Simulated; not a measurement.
# TaSi2: field gradients as cell or settings change, part 2 of 4

More tests of how the quadrupolar parameters of TaSi2 respond to changes of cell, atoms or settings. The cell is a COD entry. Its positions were relaxed in an earlier run. Planned: z stretched by -3 %, ions relaxed; z stretched by -2 %, ions relaxed; z stretched by -1 %, ions relaxed; z stretched by +1 %, ions relaxed.

DFT, PBE, plane-wave PAW, default files, scalar-relativistic, frozen cores. Earlier steps stand in the parts before.

### Step 3. Z stretched by -2 %, ions relaxed

File input.yaml:

```yaml
crystal:
  lattice:
    - [4.7839004637, 0.0, 0.0]
    - [-2.3919502318, 4.1429793307, 0.0]
    - [0.0, 0.0, 6.4386]
  atoms:
    - { symbol: Ta, position: [0.5, 0.0, 0.0] }
    - { symbol: Ta, position: [0.5, 0.5, 0.6666666667] }
    - { symbol: Ta, position: [0.0, 0.5, 0.3333333333] }
    - { symbol: Si, position: [0.15897, 0.31794, 0.0] }
    - { symbol: Si, position: [0.84103, 0.15897, 0.6666666667] }
    - { symbol: Si, position: [0.68206, 0.84103, 0.3333333333] }
    - { symbol: Si, position: [0.84103, 0.68206, 0.0] }
    - { symbol: Si, position: [0.15897, 0.84103, 0.6666666667] }
    - { symbol: Si, position: [0.31794, 0.15897, 0.3333333333] }
kpoints:
  mp_grid: { grid: [11, 11, 7] }
scf:
  occupations: { method: fermi_dirac, width: 0.05 }
hamiltonian:
  xc: pbe
  pseudopotentials: { kind: paw, frozen_core: stored }
output:
  forces: true
  stress: true
  populations: true
  efg: { quadrupole_moments_barn: { Ta: 3.17 } }
relax:
  f_tol: 0.02
  max_steps: 60
```

Command:

```
> dft run input.yaml --threads 4 --pin off --max-ram 8192MiB --backend cpu --events-out ev --progress --plain --runs-dir out
```

The log of the run:

```text
Warning: output.stress: scf.convergence.dr2_threshold = 1e-7 eV (the SCF's general default) is looser than the 9e-10 eV advised for a printed stress (1e-10 eV for each atom of the cell: 9). What an SCF threshold leaves in a stress goes as its square root, and in the free energy as the threshold itself, and one threshold admits the most on a small cell: of the crystals measured, under no hybrid functional and no lock of the moments, on runs that ended without the residual-converged pass, on stresses that held no estimate of that error, the worst erred by over 100 MPa in a component at 1e-7 eV an atom and by under 5 at 1e-10. Every solve of this run answers to scf.convergence.dr2_threshold, and the tensor of one is reported: a single SCF on the reported geometry and on this run's grids (its basis.xc_grid and basis.ecutrho_ratio typed), with scf.convergence.dr2_threshold at 9e-10 eV or tighter, prints it and tightens no other solve. Else set scf.convergence.dr2_threshold to 9e-10 eV or tighter. The threshold is an SCF's pass mark: one that does not reach it within its budget of iterations ends unconverged, or closes short of it on a stop that the run arms, and scf.convergence.dr2_threshold's page says what that costs each kind of run
Warning: RAYON_NUM_THREADS=4 ignored (pool sized by the plan → 4); use --threads N
Ta: output.efg is read without spin–orbit coupling, which moves field gradients at and beside such atoms by some per cent and up to a factor of two; PAW files take it under magnetization.noncollinear and magnetization.spin_orbit
Engine: dft, x86_64-unknown-linux-gnu
Pseudopotentials: kind: paw
Pseudopotential: Ta, paw, valence charge 13, recommended cutoff 420 eV (normal), Ta.paw
Pseudopotential: Si, paw, valence charge 4, recommended cutoff 420 eV (normal), Si.paw
Functional definition: PBE
  parameter kappa = 0.804
  parameter beta = 0.06672455060314922
  exchange = pbe_x(kappa = kappa, mu = beta*pi^2/3)
  correlation = pbe_c(beta = beta)
Crystal: 9 atoms, lattice volume = 127.610 Å³
Basis set: ecut = 420 eV, 2475 PW (Γ), exchange–correlation on 64×64×90 points (8 copies of the dense FFT grid, shifted against one another)
Bands: 41, of which v1, the nominal top of the filled ones, is band 32 counted from 1 (31 counted from 0)
Symmetry: 12 space group operations
Space group: P6422 (ITA 181), of the structure as read, at distance tolerance 5.0e-5 Å
k-points: 64 of 847 (time reversal used)
Non-local potential: Ta, projectors of the file, l = 0: 3, l = 1: 2, l = 2: 2, l = 3: 1
Non-local potential: Si, projectors of the file, l = 0: 2, l = 1: 2, l = 2: 2
PAW form: soft (Blöchl's): semilocal exchange-correlation on the pseudo side does not see the compensation charge
PAW one-centre angular grid: Ta, 590 points (default); XC on 64 Gauss nodes
PAW one-centre angular grid: Si, 110 points (default); XC on 64 Gauss nodes
Initial density: superposition of atomic densities (neutral atoms: chi_scale 0, normalization atom), corrected by the library's trained network
Initial wavefunctions: pseudopotential atomic-orbital guess
Functional: x = pbe(κ = 0.804, μ = 0.2195149727645171), c = pbe(β = 0.06672455060314922)
SCF iter   1: F=—  HF=-33615.790986 eV  |F-HF|=—  |Δ(HF+E_count)|=         —  Δρ=4.07e-3  dr2=1.21e-2  ethr=1.77e-3  ⟨swp⟩=6.8  Hψ=12392  notcnv=0  defer=20
preconditioner: auto → Kerker (q_TF=auto, 2.425 Å⁻¹)  [metal: Δε(μ)=0.008 eV  Ē_g=7.486 eV  σ=0.050 eV  W_gap=0.04  n_scr=22 (ndim 8)  ℏωp=20.5 eV  f_vac=0.000  D(μ)=3.37/eV (n_scr^D=22)]
SCF iter   2: F=—  HF=-33615.792160 eV  |F-HF|=—  |Δ(HF+E_count)|=   1.17e-3  Δρ=2.32e-3  dr2=3.63e-3  ethr=1.92e-5  ⟨swp⟩=2.2  Hψ=3992  notcnv=0  defer=58
SCF iter   3: F=—  HF=-33615.792915 eV  |F-HF|=—  |Δ(HF+E_count)|=   7.54e-4  Δρ=4.37e-4  dr2=2.47e-4  ethr=5.76e-6  ⟨swp⟩=2.0  Hψ=3660  notcnv=0  defer=58
SCF iter   4: F=—  HF=-33615.792884 eV  |F-HF|=—  |Δ(HF+E_count)|=   3.04e-5  Δρ=9.89e-5  dr2=1.33e-5  ethr=3.91e-7  ⟨swp⟩=2.6  Hψ=3598  notcnv=0  defer=58
iter 5 did not close the SCF: its close was put off for the readings that it lacked (scf_convergence_deferred on its scf_iter line)
SCF iter   5: F=-33615.792884 eV  HF=-33615.792884 eV  |F-HF|=9.99e-8  |Δ(HF+E_count)|=   5.14e-7  Δρ=1.59e-5  dr2=3.24e-7  ethr=2.10e-8  ⟨swp⟩=2.2  Hψ=3642  notcnv=0  defer=58
SCF iter   6: F=-33615.792884 eV  HF=-33615.792884 eV  |F-HF|=3.42e-9  |Δ(HF+E_count)|=   2.75e-8  Δρ=2.51e-6  dr2=8.50e-9  ethr=5.14e-10  ⟨swp⟩=1.3  Hψ=6694  notcnv=0
SCF 1 converged in 6 iterations: F = -33615.792884 eV  dr2 = 8.50e-9
relax step   1: F+E_penalty+E_count = -33615.79288381 eV  Δ(F+E_penalty+E_count) = +0.000e0 eV  max|allowed force component| = 6.181e-2 eV/Å  Δτ_max = 0.0000 Å  (6 SCF iters, dr2 threshold 1.00e-5 eV, accepted)
Initial density: handed on by an earlier stage of this run
Initial wavefunctions: those handed on with the density
iter 1 solved again at ethr=3.02e-7 eV; its pass at ethr=3.10e-3 eV (dr2=1.90e-4 eV) is discarded
SCF iter   1: F=—  HF=-33615.793730 eV  |F-HF|=—  |Δ(HF+E_count)|=         —  Δρ=2.77e-4  dr2=1.96e-4  ethr=3.02e-7  ⟨swp⟩=2.1  Hψ=7918  notcnv=0  defer=148
preconditioner: auto → Kerker (q_TF=auto, 2.425 Å⁻¹)  [metal: Δε(μ)=0.006 eV  Ē_g=7.493 eV  σ=0.050 eV  W_gap=0.03  n_scr=22 (ndim 8)  ℏωp=20.5 eV  f_vac=0.000  D(μ)=3.33/eV (n_scr^D=22)]
SCF iter   2: F=—  HF=-33615.793695 eV  |F-HF|=—  |Δ(HF+E_count)|=   3.45e-5  Δρ=1.62e-4  dr2=6.43e-5  ethr=3.02e-7  ⟨swp⟩=1.1  Hψ=2501  notcnv=0  defer=148
SCF iter   3: F=—  HF=-33615.793698 eV  |F-HF|=—  |Δ(HF+E_count)|=   2.37e-6  Δρ=2.65e-5  dr2=2.04e-6  ethr=1.02e-7  ⟨swp⟩=2.0  Hψ=3544  notcnv=0  defer=148
SCF iter   4: F=-33615.793697 eV  HF=-33615.793697 eV  |F-HF|=1.48e-8  |Δ(HF+E_count)|=   5.21e-7  Δρ=7.63e-6  dr2=5.73e-8  ethr=1.59e-10  ⟨swp⟩=3.6  Hψ=10283  notcnv=0
SCF 2 converged in 4 iterations: F = -33615.793697 eV  dr2 = 5.73e-8
relax step   2: F+E_penalty+E_count = -33615.79369728 eV  Δ(F+E_penalty+E_count) = -8.135e-4 eV  max|allowed force component| = 1.732e-3 eV/Å  Δτ_max = 0.0045 Å  (4 SCF iters, accepted)
NSCF: frozen V_eff on 64 k-points
the band table was solved once a step of the walk had ended and its energy, with any forces and stress, was formed, with the checks that follow a solve (12834 applications of the Hamiltonian). They found nothing against the state; the energy, forces and stress were not computed again (output.eigenvalues in the input reference)
SCF converged after 4 iterations
Free energy (F): -33615.793697 eV
Harris-Foulkes:  -33615.793697 eV  (|F-HF|=1.48e-8)
Internal energy: -33615.766780 eV  (E = F + TS)
E sigma→0 (E₀):  -33615.780238 eV
Entropy (-TS):   -0.026918 eV (-2.991 meV/atom)
Fermi energy:    15.524262 eV
--- Per-component energies (eV) ---
  E_band       = -234.798714
  E_kinetic    = 1368.319894
  E_local      = -2306.165198  (includes V_loc(G=0)·N_el)
  E_nonlocal   = 198.094100
  E_hartree    = 887.101490
  E_xc         = -1000.771855
  E_vxc        = -911.891991  (∫ρ·V_xc dr)
  E_paw        = -28268.497203  (= ΣΔE_a)
  E_vpaw       = -357.356321  (= ΣTr[D̂ρ^β])
  E_aug_tail   = 0.000488  (compensation charges beyond the density's cutoff)
  E_ewald      = -4493.848496
  E_smearing   = -0.026918  (= −TS)
  E_closure    = 0.000000  (closes the sum)
  Σ components = -33615.793697   (vs F -33615.793697, Δ=0.00e0)
--- Forces (eV/Å), atoms counted from 1 ---
  atom   1  Ta    -0.00000000     0.00000000    -0.00000000
  atom   2  Ta     0.00000000    -0.00000000     0.00000000
  atom   3  Ta     0.00000000    -0.00000000    -0.00000000
  atom   4  Si     0.00000000     0.00173222    -0.00000000
  atom   5  Si    -0.00150015     0.00086611     0.00000000
  atom   6  Si    -0.00150015    -0.00086611    -0.00000000
  atom   7  Si    -0.00000000    -0.00173222    -0.00000000
  atom   8  Si     0.00150015    -0.00086611     0.00000000
  atom   9  Si     0.00150015     0.00086611    -0.00000000
  max |Σ_I F_I| component: 3.24e-17 eV/Å
--- Stress (GPa, compression-positive) ---
        4.219744      -0.000000       0.000000
       -0.000000       4.219744      -0.000000
       -0.000000      -0.000000      13.469209
  P = ⅓ Tr σ = 7.3029 GPa (73.029 kbar)
--- PAW observables at the nuclei: V_zz in 10²¹ V/m², potentials from the cell's mean, atoms counted from 1 ---
  atom   1  Ta V_zz =    +8.059890   η = 0.2636   by run symmetry: allowed   C_q = +617.7926 MHz
            electrostatic potential = -14495.632664 V   contact ρ = none
  atom   2  Ta V_zz =    +8.059890   η = 0.2636   by run symmetry: allowed   C_q = +617.7926 MHz
            electrostatic potential = -14495.632664 V   contact ρ = none
  atom   3  Ta V_zz =    +8.059890   η = 0.2636   by run symmetry: allowed   C_q = +617.7926 MHz
            electrostatic potential = -14495.632664 V   contact ρ = none
  atom   4  Si V_zz =    -3.064952   η = 0.3731   by run symmetry: allowed
            electrostatic potential = -1369.695203 V   contact ρ = none
  atom   5  Si V_zz =    -3.064952   η = 0.3731   by run symmetry: allowed
            electrostatic potential = -1369.695203 V   contact ρ = none
  atom   6  Si V_zz =    -3.064952   η = 0.3731   by run symmetry: allowed
            electrostatic potential = -1369.695203 V   contact ρ = none
  atom   7  Si V_zz =    -3.064952   η = 0.3731   by run symmetry: allowed
            electrostatic potential = -1369.695203 V   contact ρ = none
  atom   8  Si V_zz =    -3.064952   η = 0.3731   by run symmetry: allowed
            electrostatic potential = -1369.695203 V   contact ρ = none
  atom   9  Si V_zz =    -3.064952   η = 0.3731   by run symmetry: allowed
            electrostatic potential = -1369.695203 V   contact ρ = none
--- Band table (eV; the first three rows and the last of 64) ---
  k-point 0: bands = ["-52.0255", "-52.0080", "-52.0080", "-18.7474", "-18.7323", "-18.7323", "-18.6798", "-18.6798", "-18.5699", "-18.5575", "-18.5561", "-18.5561", "1.9996", "5.4567", "5.4567", "8.8303", "9.4315", "9.4315", "9.6023", "9.6023", "10.6209", "11.7212", "11.7212", "12.1117", "12.8676", "12.8676", "12.9607", "13.1750", "13.1750", "13.2737", "13.2737", "14.0040", "16.3625", "18.4853", "18.4853", "19.0523", "19.1625", "19.2659", "19.4715", "19.4715", "19.8206"]
  k-point 1: bands = ["-52.0249", "-52.0112", "-52.0053", "-18.7563", "-18.7436", "-18.7026", "-18.6836", "-18.6789", "-18.5726", "-18.5715", "-18.5632", "-18.5389", "2.0837", "4.6779", "6.2292", "8.9022", "9.1817", "9.4860", "9.7178", "9.9398", "10.5961", "10.9686", "11.5343", "11.8650", "12.7200", "12.9596", "13.0590", "13.2600", "13.3386", "13.4214", "13.8506", "13.9576", "16.6619", "17.9740", "18.7691", "18.7832", "19.0694", "19.3257", "19.4460", "19.6002", "19.8259"]
  k-point 2: bands = ["-52.0234", "-52.0146", "-52.0033", "-18.7732", "-18.7326", "-18.6874", "-18.6849", "-18.6695", "-18.5831", "-18.5796", "-18.5757", "-18.5253", "2.3329", "3.9385", "6.9532", "8.9994", "9.1113", "9.5653", "9.8930", "9.9985", "10.5245", "10.6902", "10.9361", "11.3240", "12.6629", "12.9253", "13.2121", "13.3036", "13.4129", "13.4525", "13.8518", "15.0820", "17.2223", "17.9503", "18.3727", "18.8932", "18.9382", "19.0963", "19.4347", "19.4489", "19.6810"]
  k-point 63: bands = ["-52.0194", "-52.0121", "-52.0098", "-18.7870", "-18.7656", "-18.7467", "-18.6615", "-18.6434", "-18.6003", "-18.5619", "-18.5432", "-18.5280", "4.6862", "5.0890", "5.5193", "6.2231", "6.7729", "7.7163", "9.9335", "10.4234", "10.8908", "11.4761", "12.5510", "12.6562", "12.8822", "12.9751", "13.0782", "13.1099", "14.4091", "14.8033", "15.3316", "15.4129", "16.6147", "17.1822", "17.3448", "17.8590", "18.1474", "18.4391", "18.8658", "19.1016", "19.1427"]
--- Relaxed structure (2 steps of the walk, 2 accepted, 0 SCFs on fresh bases) ---
  F+E_penalty+E_count = -33615.79369728 eV   max|allowed force component| = 1.732e-3 eV/Å
  atoms:
    - { symbol: Ta, position: [0.5, 2.3261889579582065e-20, 4.708409272113304e-36] }
    - { symbol: Ta, position: [0.5, 0.49999999999999994, 0.6666666666666666] }
    - { symbol: Ta, position: [0.0, 0.5, 0.3333333333333333] }
    - { symbol: Si, position: [0.15842640287116203, 0.316852805742324, 2.4649907365769646e-35] }
    - { symbol: Si, position: [0.8415735971288382, 0.158426402871162, 0.6666666666666666] }
    - { symbol: Si, position: [0.6831471942576761, 0.8415735971288381, 0.3333333333333333] }
    - { symbol: Si, position: [0.8415735971288381, 0.6831471942576759, 5.456215450625416e-35] }
    - { symbol: Si, position: [0.15842640287116205, 0.8415735971288381, 0.6666666666666666] }
    - { symbol: Si, position: [0.316852805742324, 0.158426402871162, 0.3333333333333333] }
--- Löwdin populations: 9 sites ---
  site symbol       q [e]
     0     Ta     12.8801
     1     Ta     12.8801
     2     Ta     12.8801
     3     Si      3.9558
     4     Si      3.9558
     5     Si      3.9558
     6     Si      3.9558
     7     Si      3.9558
     8     Si      3.9558
  spilling = 0.009921 (of n_electrons = 63.000000)
```

Wall time 16 s (4 threads of Intel Xeon Platinum 8259CL at 2.50GHz (Skylake/Cascade Lake), shared host); peak memory 0.71 GiB.

Relaxation path:

| step | energy change (eV) | largest force component (eV/Å) |
| --- | --- | --- |
| 1 | 0.0000 | 0.062 |
| 2 | -0.0008 | 0.002 |

Largest displacement: 0.005 Å (atom 6 and its like, Si); mean 0.003 Å.

State: no gap over 0.1 eV on the mesh, largest force 0.002 eV/Å, pressure 7.3 GPa.

Against step 2 (V_zz in 10²¹ V/m²):

| site | atoms | V_zz, step 2 | V_zz, step 3 | η, step 2 | η, step 3 |
| --- | --- | --- | --- | --- | --- |
| Ta | 1, 2, 3 | 9.18 | 8.06 | 0.58 | 0.26 |
| Si | 4, 5, 6, … | -3.25 | -3.06 | 0.32 | 0.37 |

The sizes of the gradients above 0.15 moved by 12 % at Ta (9.18 to 8.06). With rigid cores the core electrons don't respond to the crystal's field.

[end of part 2 of 4]
